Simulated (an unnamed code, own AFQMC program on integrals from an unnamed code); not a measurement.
# ZrC (singlet): quantum Monte Carlo beside coupled cluster at distance Zr1–C2 = 3.160 Å, def2-SVP

How near does AFQMC come to the top of the ladder for ZrC (singlet)?

The runs use the unnamed code, Gaussian basis, and an in-house AFQMC program on its integrals; all values are calculated; def2-SVP, frozen cores.

Plan: PBE (unrestricted); r2SCAN (unrestricted); PBE0 (unrestricted); B3LYP (unrestricted); wB97M-V (unrestricted); B2PLYP (unrestricted); CCSD(T) on RHF; CCSDT(Q) on RHF; Phaseless AFQMC, CISD trial on RHF; UHF; CCSD(T) on UHF; CCSDT(Q) on UHF; Phaseless AFQMC, CISD trial on UHF.

14 further runs of the same task are left out: 14 that didn't finish.

### 1 The system

The geometry derives from a PBE0/def2-TZVP stationary point (not a proven minimum). One bond is set to the value named and the two fragments are kept rigid. No spin-orbit coupling is included. Elements past krypton take def2 core potentials.

2 atoms, charge 0, spin multiplicity 1.

Atoms are counted from 1 here; the program's logs count them from 0.

No contacts short enough for the rule that draws bonds.

### 2 PBE (unrestricted)

The input, in.yaml:

```yaml
crystal:
  periodic: [false, false, false]
  atoms:
    - {symbol: Zr, position_ang: [0.000000, 0.000000, 0.000000]}
    - {symbol: C, position_ang: [0.000000, 0.000000, 3.160000]}
basis:
  gaussian: {orbitals: def2-SVP}
magnetization: {spin_polarized: true, initial_magnetization: 0}
hamiltonian: {xc: {name: PBE}}
output: {orbitals: {seedname: orbitals}}
```

Started as:

```bash
$ dft run in.yaml --threads 1 --pin off --events-out ev --progress --plain --max-ram 1382MiB
```

The log of the run:

```text
Functional definition: PBE
  name "PBE"
  cite "Perdew, Burke & Ernzerhof, Phys. Rev. Lett. 77, 3865 (1996) doi:10.1103/PhysRevLett.77.3865"
  parent pbe
  parameter kappa = 0.804
  parameter beta = 0.06672455060314922
  exchange = pbe_x(kappa = kappa, mu = beta*pi^2/3)
  correlation = pbe_c(beta = beta)
436 factors; their error is unknown
mean field evaluation 1: about -2229.4222 eV, gradient 9.1e1 eV
mean field evaluation 2: about -2059.1931 eV, gradient 8.8e1 eV
mean field evaluation 4: about -2175.8716 eV, gradient 1.1e2 eV
mean field evaluation 8: about -2303.0361 eV, gradient 1.0e0 eV
mean field evaluation 16: about -2303.1945 eV, gradient 1.1e0 eV
mean field evaluation 32: about -2304.7985 eV, gradient 8.7e-2 eV
mean field evaluation 64: about -2304.2312 eV, gradient 3.7e0 eV
mean field evaluation 96: about -2304.7551 eV, gradient 1.2e-1 eV
mean field evaluation 128: about -2304.7672 eV, gradient 7.1e-1 eV
mean field evaluation 160: about -2303.0663 eV, gradient 1.1e-1 eV
mean field evaluation 192: about -2287.8080 eV, gradient 3.1e1 eV
mean field evaluation 224: about -2304.7454 eV, gradient 3.5e-1 eV
mean field evaluation 256: about -2300.5346 eV, gradient 2.6e0 eV
mean field evaluation 288: about -2304.2775 eV, gradient 3.8e0 eV
mean field evaluation 320: about -2304.8043 eV, gradient 1.2e-1 eV
mean field evaluation 352: about -2304.6136 eV, gradient 2.6e0 eV
mean field evaluation 384: about -2304.7681 eV, gradient 9.2e-3 eV
mean field -2304.79863907 eV, -84.6997877374 hartree, gradient 9.8e-6 eV, S^2 2.660311; 23 other end points of the search recorded, 0 dependent functions left out
reference -2304.79867909 eV, -84.6997892080 hartree; 9, 9 occupied and 36, 36 virtual orbitals, 436 factors
Total energy: -2304.79867909 eV, -84.6997892080 hartree
```

It took 26 s on 1 thread of Arm Neoverse V2, shared host.

From the report: ⟨S²⟩ of the determinant 2.660 (pure singlet: 0.00). The determinant is far from a pure spin state, so its energy mixes those of several spin states (harmless only where they are near-degenerate, as at dissociation).

### 3 r2SCAN (unrestricted)

Edit in.yaml of step 2 so:

```diff
@@ -8,3 +8,2 @@
 magnetization: {spin_polarized: true, initial_magnetization: 0}
-hamiltonian: {xc: {name: PBE}}
-output: {orbitals: {seedname: orbitals}}
+hamiltonian: {xc: {name: r2SCAN}}
```

The command is unchanged.

The log of the run, cut to the lines that bear on the results:

```text
Functional definition: r2SCAN
  name "r2SCAN"
  cite "Furness, Kaplan, Ning, Perdew & Sun, J. Phys. Chem. Lett. 11, 8208 (2020) doi:10.1021/acs.jpclett.0c02405"
  cite "Furness, Kaplan, Ning, Perdew & Sun, J. Phys. Chem. Lett. 11, 9248 (2020) doi:10.1021/acs.jpclett.0c03077"
  parent r2scan
[...]
436 factors; their error is unknown
[...]
mean field -2306.07449982 eV, -84.7466747550 hartree, gradient 1.7e-6 eV, S^2 2.829789; 31 other end points of the search recorded, 0 dependent functions left out
reference -2306.07453154 eV, -84.7466759208 hartree; 9, 9 occupied and 36, 36 virtual orbitals, 436 factors
Total energy: -2306.07453154 eV, -84.7466759208 hartree
```

Run time: 70 s. Hardware: 1 thread of Arm Neoverse V2, shared host.

From the report: ⟨S²⟩ of the determinant 2.830 (pure singlet: 0.00). The determinant is far from a pure spin state, so its energy mixes those of several spin states (harmless only where they are near-degenerate, as at dissociation).

### 4 PBE0 (unrestricted)

Edit in.yaml of step 3 so:

```diff
@@ -8,2 +8,3 @@
 magnetization: {spin_polarized: true, initial_magnetization: 0}
-hamiltonian: {xc: {name: r2SCAN}}
+hamiltonian: {xc: {name: PBE0}}
+output: {orbitals: {seedname: orbitals}}
```

The command is unchanged.

The log of the run, cut to the lines that bear on the results:

```text
Functional definition: PBE0
  name "PBE0"
  cite "Adamo & Barone, J. Chem. Phys. 110, 6158 (1999) doi:10.1063/1.478522"
  cite "Perdew, Burke & Ernzerhof, Phys. Rev. Lett. 77, 3865 (1996) doi:10.1103/PhysRevLett.77.3865"
  parent pbe
[...]
474 factors; integrals over basis functions are off by at most 4.2e-4 eV
[...]
mean field -2304.30054622 eV, -84.6814831627 hartree, gradient 8.5e-6 eV, S^2 2.749614; 20 other end points of the search recorded, 0 dependent functions left out
reference -2304.30057687 eV, -84.6814842890 hartree; 9, 9 occupied and 36, 36 virtual orbitals, 474 factors
Total energy: -2304.30057687 eV, -84.6814842890 hartree
```

Run time: 33 s. Hardware: 1 thread of Arm Neoverse V2, shared host.

From the report: ⟨S²⟩ of the determinant 2.750 (pure singlet: 0.00). The determinant is far from a pure spin state, so its energy mixes those of several spin states (harmless only where they are near-degenerate, as at dissociation).

### 5 B3LYP (unrestricted)

Edit in.yaml of step 4 so:

```diff
@@ -8,3 +8,2 @@
 magnetization: {spin_polarized: true, initial_magnetization: 0}
-hamiltonian: {xc: {name: PBE0}}
-output: {orbitals: {seedname: orbitals}}
+hamiltonian: {xc: {name: B3LYP}}
```

Same command.

The log of the run, cut to the lines that bear on the results:

```text
Functional definition: B3LYP
  name "B3LYP"
  cite "Stephens, Devlin, Chabalowski & Frisch, J. Phys. Chem. 98, 11623 (1994) doi:10.1021/j100096a001"
  cite "Becke, Phys. Rev. A 38, 3098 (1988) doi:10.1103/PhysRevA.38.3098"
  cite "Lee, Yang & Parr, Phys. Rev. B 37, 785 (1988) doi:10.1103/PhysRevB.37.785"
  cite "Vosko, Wilk & Nusair, Can. J. Phys. 58, 1200 (1980) doi:10.1139/p80-159"
[...]
480 factors; their error is unknown
[...]
mean field -2306.47966889 eV, -84.7615644435 hartree, gradient 6.4e-6 eV, S^2 2.618111; 29 other end points of the search recorded, 0 dependent functions left out
reference -2306.47986410 eV, -84.7615716175 hartree; 9, 9 occupied and 36, 36 virtual orbitals, 480 factors
Total energy: -2306.47986410 eV, -84.7615716175 hartree
```

Wall time 47 s (1 thread of Arm Neoverse V2, shared host).

From the report: ⟨S²⟩ of the determinant 2.618 (pure singlet: 0.00). The determinant is far from a pure spin state, so its energy mixes those of several spin states (harmless only where they are near-degenerate, as at dissociation).

### 6 wB97M-V (unrestricted)

Edit in.yaml of step 5 so:

```diff
@@ -8,2 +8,3 @@
 magnetization: {spin_polarized: true, initial_magnetization: 0}
-hamiltonian: {xc: {name: B3LYP}}
+hamiltonian: {xc: {name: wB97M-V}}
+output: {orbitals: {seedname: orbitals}}
```

The command is unchanged.

The log of the run, cut to the lines that bear on the results:

```text
Functional definition: wB97M-V
  name "wB97M-V"
  cite "Mardirossian & Head-Gordon, J. Chem. Phys. 144, 214110 (2016) doi:10.1063/1.4952647"
  cite "Becke, J. Chem. Phys. 107, 8554 (1997) doi:10.1063/1.475007"
  cite "Vydrov & Van Voorhis, J. Chem. Phys. 133, 244103 (2010) doi:10.1063/1.3521275"
  # Of w^i u^j: cxij and so on, Table III.
[...]
  gx(w, u) = 1 - cx + cx01*u + cx10*w
  gss(w, u) = css00 + css04*u^4 + css10*w + css20*w^2 + css43*w^4*u^3
  gos(w, u) = cos00 + cos10*w + (cos20 + cos21*u)*w^2 + (cos60 + cos61*u)*w^6
[...]
      + integral(e_c_pw_mod_opposite_spin*gos(b97_w_opposite, b97_u_opposite)) + vv10(b, c)
465 factors; their error is unknown
118 factors; integrals over basis functions are off by at most 7.2e-5 eV
[...]
mean field -2303.12357033 eV, -84.6382300965 hartree, gradient 6.9e-6 eV, S^2 2.626741; 13 other end points of the search recorded, 0 dependent functions left out
reference -2303.12361341 eV, -84.6382316794 hartree; 9, 9 occupied and 36, 36 virtual orbitals, 465 factors
Total energy: -2303.12361341 eV, -84.6382316794 hartree
```

It took 3 min on 1 thread of Arm Neoverse V2, shared host; peak memory 0.26 GiB.

From the report: ⟨S²⟩ of the determinant 2.627 (pure singlet: 0.00). The determinant is far from a pure spin state, so its energy mixes those of several spin states (harmless only where they are near-degenerate, as at dissociation).

### 7 B2PLYP (unrestricted)

Edit in.yaml of step 6 so:

```diff
@@ -8,3 +8,3 @@
 magnetization: {spin_polarized: true, initial_magnetization: 0}
-hamiltonian: {xc: {name: wB97M-V}}
-output: {orbitals: {seedname: orbitals}}
+hamiltonian: {xc: {name: B2PLYP}}
+correlation: {electrons: outside_noble_gas}
```

Same command.

The log of the run, cut to the lines that bear on the results:

```text
Functional definition: B2PLYP
  name "B2PLYP"
  cite "Grimme, J. Chem. Phys. 124, 034108 (2006) doi:10.1063/1.2148954"
  cite "Becke, Phys. Rev. A 38, 3098 (1988) doi:10.1103/PhysRevA.38.3098"
  cite "Lee, Yang & Parr, Phys. Rev. B 37, 785 (1988) doi:10.1103/PhysRevB.37.785"
[...]
474 factors; integrals over basis functions are off by at most 4.2e-4 eV
[...]
mean field -2299.57870301 eV, -84.5079586252 hartree, gradient 2.7e-7 eV, S^2 2.727997; 16 other end points of the search recorded, 0 dependent functions left out
5 core orbitals not correlated: weight in the atoms' cores, before any rotation towards them, 1.000 or more for the frozen orbitals, at most 0.000 for the correlated occupied ones
reference -2299.57882585 eV, -84.5079631396 hartree; 4, 4 occupied and 36, 36 virtual orbitals, 474 factors
second order -3.17033526 eV of doubles, -0.00000000 eV of singles
Total energy: -2300.43481637 eV, -84.5394202110 hartree
```

It took 44 s on 1 thread of Arm Neoverse V2, shared host.

From the report: ⟨S²⟩ of the determinant 2.728 (pure singlet: 0.00). The determinant is far from a pure spin state, so its energy mixes those of several spin states (harmless only where they are near-degenerate, as at dissociation).

### 8 CCSD(T) on RHF

The input, in.yaml:

```yaml
crystal:
  periodic: [false, false, false]
  atoms:
    - {symbol: Zr, position_ang: [0.000000, 0.000000, 0.000000]}
    - {symbol: C, position_ang: [0.000000, 0.000000, 3.160000]}
basis:
  gaussian: {orbitals: def2-SVP}
magnetization: {spin_polarized: false}
correlation: {method: ccsd_t, electrons: outside_noble_gas, hamiltonian_folder: ham}
```

Launched as before.

The log of the run, cut to the lines that bear on the results:

```text
Functional definition: HF
  name "HF"
  cite "Fock, Z. Phys. 61, 126 (1930) doi:10.1007/BF01340294"
  parent pbe
[...]
474 factors; integrals over basis functions are off by at most 4.2e-4 eV
[...]
mean field -2283.96752484 eV, -83.9342584090 hartree, gradient 1.4e-6 eV, S^2 0.000000; 34 other end points of the search recorded, 0 dependent functions left out; unrestricted orbitals would lower it
[...]
determinant -2283.96752484 eV, -83.9342584090 hartree, with singles and doubles -2289.09651496 eV, -84.1227453196 hartree
determinant -2283.90949802 eV, -83.9321259627 hartree, with singles and doubles -2288.89700865 eV, -84.1154135977 hartree
determinant -2283.83436970 eV, -83.9293650480 hartree, with singles and doubles -2288.85813187 eV, -84.1139849026 hartree
determinant -2283.83346527 eV, -83.9293318109 hartree, with singles and doubles -2288.85071681 eV, -84.1137124041 hartree
[...]
determinant -2279.94339326 eV, -83.7863743011 hartree, with singles and doubles -2287.14060228 eV, -84.0508668542 hartree
determinant -2279.94339326 eV, -83.7863743011 hartree, with singles and doubles -2290.98685888 eV, -84.1922141773 hartree
unrestricted determinant -2288.80935715 eV, -84.1121924647 hartree, S^2 2.9110
5 core orbitals not correlated: weight in the atoms' cores, before any rotation towards them, 1.000 or more for the frozen orbitals, at most 0.000 for the correlated occupied ones
reference -2279.94339326 eV, -83.7863743011 hartree; 4, 4 occupied and 36, 36 virtual orbitals, 474 factors
second order -14.62618071 eV of doubles, -0.00000000 eV of singles
cycle   1  -5.79255504 eV  change     4.4e0 eV  update   5.0e-1
[...]
cycle  65  -11.04343263 eV  change   -8.6e-6 eV  update   1.3e-6
perturbative correction -5.46299764 eV, -0.2007614602 hartree
WARN: the results are in doubt because among natural orbitals full CI differs from the method by +4.987 eV
Total energy: -2296.44982353 eV, -84.3929744251 hartree
In doubt: among natural orbitals full CI differs from the method by +4.987 eV
```

Run time: 23 s. Hardware: 1 thread of Arm Neoverse V2, shared host.

From the report: correlation -16.5064 eV; T1 0.155; largest double amplitude 0.60. The program marks this result as in doubt; its last lines say why.

This run also writes the integrals to the folder ham.

### 9 CCSDT(Q) on RHF

Edit in.yaml of step 8 so:

```diff
@@ -8,2 +8,2 @@
 magnetization: {spin_polarized: false}
-correlation: {method: ccsd_t, electrons: outside_noble_gas, hamiltonian_folder: ham}
+correlation: {method: ccsdt_q, electrons: outside_noble_gas}
```

Launched as before.

The log of the run, cut to the lines that bear on the results:

```text
Functional definition: HF
  name "HF"
  cite "Fock, Z. Phys. 61, 126 (1930) doi:10.1007/BF01340294"
  parent pbe
[...]
787 factors; integrals over basis functions are off by at most 1.7e-7 eV
[...]
mean field -2283.96755409 eV, -83.9342594839 hartree, gradient 1.5e-6 eV, S^2 0.000000; 34 other end points of the search recorded, 0 dependent functions left out; unrestricted orbitals would lower it
[...]
determinant -2283.96755409 eV, -83.9342594839 hartree, with singles and doubles -2289.09655759 eV, -84.1227468861 hartree
determinant -2283.90952224 eV, -83.9321268527 hartree, with singles and doubles -2288.89708642 eV, -84.1154164558 hartree
determinant -2283.83441068 eV, -83.9293665538 hartree, with singles and doubles -2288.85819604 eV, -84.1139872606 hartree
determinant -2283.83350660 eV, -83.9293333298 hartree, with singles and doubles -2288.85078201 eV, -84.1137148000 hartree
[...]
determinant -2279.94347595 eV, -83.7863773401 hartree, with singles and doubles -2290.98680085 eV, -84.1922120444 hartree
unrestricted determinant -2288.80937962 eV, -84.1121932904 hartree, S^2 2.9110
5 core orbitals not correlated: weight in the atoms' cores, before any rotation towards them, 1.000 or more for the frozen orbitals, at most 0.000 for the correlated occupied ones
reference -2279.94347595 eV, -83.7863773401 hartree; 4, 4 occupied and 36, 36 virtual orbitals, 787 factors
second order -14.62613045 eV of doubles, -0.00000000 eV of singles
cycle   1  -5.79240530 eV  change     4.4e0 eV  update   5.4e-1
[...]
cycle  98  -13.74044836 eV  change   -3.3e-7 eV  update   1.0e-7
perturbative correction 9.61345658 eV, 0.3532880129 hartree
WARN: the results are in doubt because among natural orbitals full CI differs from the method by -5.656 eV
WARN: the method's energy lies above the unrestricted determinant's, so it is not that of the lowest state
Total energy: -2284.07046774 eV, -83.9380414908 hartree
In doubt: among natural orbitals full CI differs from the method by -5.656 eV
```

It took 42 s on 1 thread of Arm Neoverse V2, shared host.

From the report: correlation -4.1270 eV; T1 0.189; largest double amplitude 0.84. Mind the lines of doubt at the end of the log.

### 10 Phaseless AFQMC, CISD trial on RHF

It reads the integrals that the CCSD(T) run on this determinant wrote.

Started as:

```bash
$ afqmc ham --method phaseless --trial cisd --walkers 60 --populations 1 --least-time 40 --time-step 0.005 --steps-per-block 50 --equilibration-blocks 40 --max-blocks 300 --target-error 0.00068 --factor-cut 1e-05 --seed 2768 --release-times 0.24,0.6,1.2,2,3,4.2 --release-step 0.04 --release-every 4 --taylor-order 6
```

The log of the run:

```text
orbitals 40  electrons 4 4  factors 301 of 474
reference energy -83.78637430 Eh
CCSD correlation -0.40583657 Eh in 35 cycles, weight of the determinant in the CISD state 0.2584
energy of the start -84.192211 Eh
 block  time / (1/Eh)  mean weight  energy / Eh
     1     0.250  1.0000  -84.173249
     2     0.500  1.0004  -84.164154
     3     0.750  0.9975  -84.158633
     4     1.000  0.9998  -84.170672
     5     1.250  0.9986  -84.176077
     6     1.500  1.0008  -84.198896
     7     1.750  1.0007  -84.211296
     8     2.000  0.9997  -84.172383
     9     2.250  1.0007  -84.181119
    10     2.500  0.9987  -84.219892
    17     4.250  0.9982  -84.224747
    25     6.250  0.9993  -84.191822
    33     8.250  1.0014  -84.224310
    41    10.250  1.0000  -84.167819
    49    12.250  1.0008  -84.218976
    57    14.250  1.0037  -84.169459
    65    16.250  1.0027  -84.136524
    73    18.250  1.0002  -84.246171
    81    20.250  0.9972  -84.154322
    89    22.250  0.9988  -84.190368
    97    24.250  1.0004  -84.190488
   105    26.250  1.0015  -84.151417
   113    28.250  1.0021  -84.182408
   121    30.250  1.0001  -84.171805
   129    32.250  1.0011  -84.145127
   137    34.250  1.0044  -84.143065
   145    36.250  0.9881  -84.200401
   153    38.250  0.9959  -84.213853
   161    40.250  1.0012  -84.177505
   169    42.250  1.0036  -84.146028
   177    44.250  1.0014  -84.167012
   185    46.250  0.9944  -84.234025
   193    48.250  1.0011  -84.164522
   201    50.250  0.9979  -84.131648
   209    52.250  0.9942  -84.158460
   217    54.250  1.0009  -84.120893
   225    56.250  1.0001  -84.151109
   233    58.250  1.0012  -84.155437
   241    60.250  0.9983  -84.183260
   249    62.250  1.0012  -84.124090
   257    64.250  1.0007  -84.153511
   265    66.250  0.9995  -84.070422
   273    68.250  0.9975  -84.114423
   281    70.250  0.9972  -84.167266
   289    72.250  0.9994  -84.144369
   297    74.250  0.9983  -84.183318
   305    76.250  1.0019  -84.135782
   313    78.250  1.0012  -84.136788
   321    80.250  0.9982  -84.137003
   329    82.250  1.0011  -84.218287
   337    84.250  1.0022  -84.167577
blocks merged  error / Eh  count
     1  0.002543  300
     2  0.003103  150
     4  0.003745  75
     8  0.004623  37
    16  0.005311  18
    32  0.005774  9
released: time / (1/Eh)  energy / Eh  error  mean overlap
  0.24  -84.175129  0.006613  0.9875
  0.60  -84.190694  0.007824  0.9779
  1.20  -84.186337  0.009110  0.9997
  2.00  -84.211424  0.015950  0.9858
  3.00  -84.210800  0.017029  0.9481
  4.20  -84.211717  0.039228  0.9608
energy -84.169144 +/- 0.005311 Eh
```

Energy -2290.3591 ± 0.1445 eV. The run doesn't count as converged. Caveats: constraint bias not in the error; halves of the run differ; error above the target; large difference.

### 11 UHF

The input, in.yaml:

```yaml
crystal:
  periodic: [false, false, false]
  atoms:
    - {symbol: Zr, position_ang: [0.000000, 0.000000, 0.000000]}
    - {symbol: C, position_ang: [0.000000, 0.000000, 3.160000]}
basis:
  gaussian: {orbitals: def2-SVP}
magnetization: {spin_polarized: true, initial_magnetization: 0}
hamiltonian: {xc: hf}
output: {orbitals: {seedname: orbitals}}
```

Started as:

```bash
$ dft run in.yaml --threads 1 --pin off --events-out ev --progress --plain --max-ram 1382MiB
```

The log of the run, cut to the lines that bear on the results:

```text
Functional definition: HF
  name "HF"
  cite "Fock, Z. Phys. 61, 126 (1930) doi:10.1007/BF01340294"
  parent pbe
[...]
474 factors; integrals over basis functions are off by at most 4.2e-4 eV
[...]
mean field -2288.80935716 eV, -84.1121924648 hartree, gradient 2.1e-6 eV, S^2 2.910978; 26 other end points of the search recorded, 0 dependent functions left out
reference -2288.80935716 eV, -84.1121924648 hartree; 9, 9 occupied and 36, 36 virtual orbitals, 474 factors
Total energy: -2288.80935716 eV, -84.1121924648 hartree
```

Wall time 5.5 s (1 thread of Arm Neoverse V2, shared host).

From the report: ⟨S²⟩ of the determinant 2.911 (pure singlet: 0.00). The determinant is far from a pure spin state, so its energy mixes those of several spin states (harmless only where they are near-degenerate, as at dissociation).

[end of part 1 of 2]
